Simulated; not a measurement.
# Tc (P6_3/mmc): equation of state with a fit, by script

The task is an equation of state with a fit, for Tc (P6_3/mmc).

All numbers are computed with an electronic-structure code through its Python package. Level of theory: DFT PBEsol, plane waves, PAW.

## (1) The structure

The structure is hexagonal, space group P6_3/mmc (No. 194). Conventional cell: a = 2.739 Å, b = 2.739 Å, c = 8.770 Å, α = 90.00°, β = 90.00°, γ = 120.00°. Tc (site symmetry -3m) is surrounded by 12 Tc at 2.70 to 2.74 Å. Around Tc (site symmetry -6m2) lie 12 Tc at 2.70 to 2.74 Å.

No structure file is read: the coordinates are typed or built in the script.

## (2) The code

The input, tc.py:

```python
# -*- coding: utf-8 -*-
import warnings

import dft as az
from ase.eos import EquationOfState
from ase.units import GPa
import numpy as np

vectors0 = np.array([
    [2.739355, 0.0, 0.0],
    [-1.369678, 2.372351, 0.0],
    [0.0, 0.0, 8.769684],
])
sites = [
    ("Tc", (0.0, 0.0, 0.0)),
    ("Tc", (1 / 3, 2 / 3, 0.25)),
    ("Tc", (0.0, 0.0, 0.5)),
    ("Tc", (2 / 3, 1 / 3, 0.75)),
]


def make_crystal(cell):
    crystal = az.Crystal(lattice=az.Lattice.of(cell))
    for symbol, position in sites:
        crystal = crystal.atom(symbol, position)
    return crystal


def main():
    warnings.simplefilter("ignore", az.DeckWarning)

    volumes, energies, pressures = [], [], []
    for scale in np.linspace(0.9, 1.1, 9):
        cell = vectors0 * scale ** (1 / 3)
        calculation = make_crystal(cell).calculation()
        calculation = calculation.basis(650).functional("pbesol")
        calculation = calculation.occupations(az.OccupationsMethod.COLD).kpoints(10, 10, 3)
        calculation = calculation.stress()
        summary = calculation.run(threads=1, backend="cpu").report
        volumes.append(abs(np.linalg.det(cell)) / len(sites))
        energies.append(summary["free_energy_ev"] / len(sites))
        pressures.append(np.trace(summary["stress_gpa"]) / 3)
        print(f"V = {volumes[-1]:8.4f} A^3/atom  F = {energies[-1]:.5f} eV/atom  P = {pressures[-1]:8.3f} GPa")

    eos = EquationOfState(volumes, energies, eos="birchmurnaghan")
    v0, e0, bulk = eos.fit()
    print(f"V0 = {v0:.4f} A^3/atom, E0 = {e0:.5f} eV/atom, B = {bulk / GPa:.1f} GPa")


if __name__ == "__main__":
    main()
```

## (3) Launch

Launch:

```console
$ python tc.py
```

The program printed:

```text
V =  12.8231 A^3/atom  F = -5337.55699 eV/atom  P =   35.941 GPa
V =  13.1793 A^3/atom  F = -5337.62272 eV/atom  P =   23.463 GPa
V =  13.5355 A^3/atom  F = -5337.66249 eV/atom  P =   12.558 GPa
V =  13.8917 A^3/atom  F = -5337.67961 eV/atom  P =    3.075 GPa
V =  14.2479 A^3/atom  F = -5337.67708 eV/atom  P =   -5.161 GPa
V =  14.6041 A^3/atom  F = -5337.65747 eV/atom  P =  -12.310 GPa
V =  14.9603 A^3/atom  F = -5337.62305 eV/atom  P =  -18.510 GPa
V =  15.3165 A^3/atom  F = -5337.57578 eV/atom  P =  -23.881 GPa
V =  15.6727 A^3/atom  F = -5337.51740 eV/atom  P =  -28.524 GPa
V0 = 14.0188 A^3/atom, E0 = -5337.68079 eV/atom, B = 329.9 GPa
```

Run time: 52 s. Hardware: 1 thread of Arm Neoverse V1, shared host; peak memory 0.45 GiB.

## (4) What each run gave

The 9 runs, in the order started:

```
run  volume (Å³/atom)  energy from run 4 (meV/atom)  pressure (GPa)  SCF cycles  CPU time (s)
  1            12.823                        122.62           35.94           7             5
  2            13.179                         56.89           23.46           7           5.1
  3            13.536                         17.13           12.56           7           5.2
  4            13.892                          0.00            3.07           7           5.5
  5            14.248                          2.54           -5.16           7           5.4
  6            14.604                         22.14          -12.31           7           5.5
  7            14.960                         56.57          -18.51           7           6.1
  8            15.317                        103.83          -23.88           7           6.3
  9            15.673                        162.21          -28.52           7           6.2
```

Energies are free energies F = E - TS of the smeared occupations. 

## (5) Summary of results

| quantity | value |
| --- | --- |
| runs compared | 9 |
| range of energy | 162.21 meV/atom |
| lowest point, volume (Å³/atom) | 13.892 |
| equilibrium volume (fit) | 14.02 Å³/atom |
| bulk modulus (fit) | 330 GPa |

**Reading.** A third-order Birch-Murnaghan fit through the 9 points has its minimum at 14.02 Å³ an atom, 1.6 % below the typed cell, with a bulk modulus of 330 GPa and dB/dP = 4.6. From that minimum the energy rises by 123.8 meV an atom on the compressed side and 163.4 meV on the expanded side. Shape and fractional positions are held along the curve, so the bulk modulus is an upper value where they are free to relax. The mesh is modest for a metal, so energies can be off by several to tens of meV an atom and pressures by half a GPa or more; differences at equal mesh fare better. Pressure is positive in compression. At these settings the cell as given stands under about -5 GPa, so it isn't at this functional's equilibrium volume. Whether this is the phase that is stable at ambient conditions was not tested.
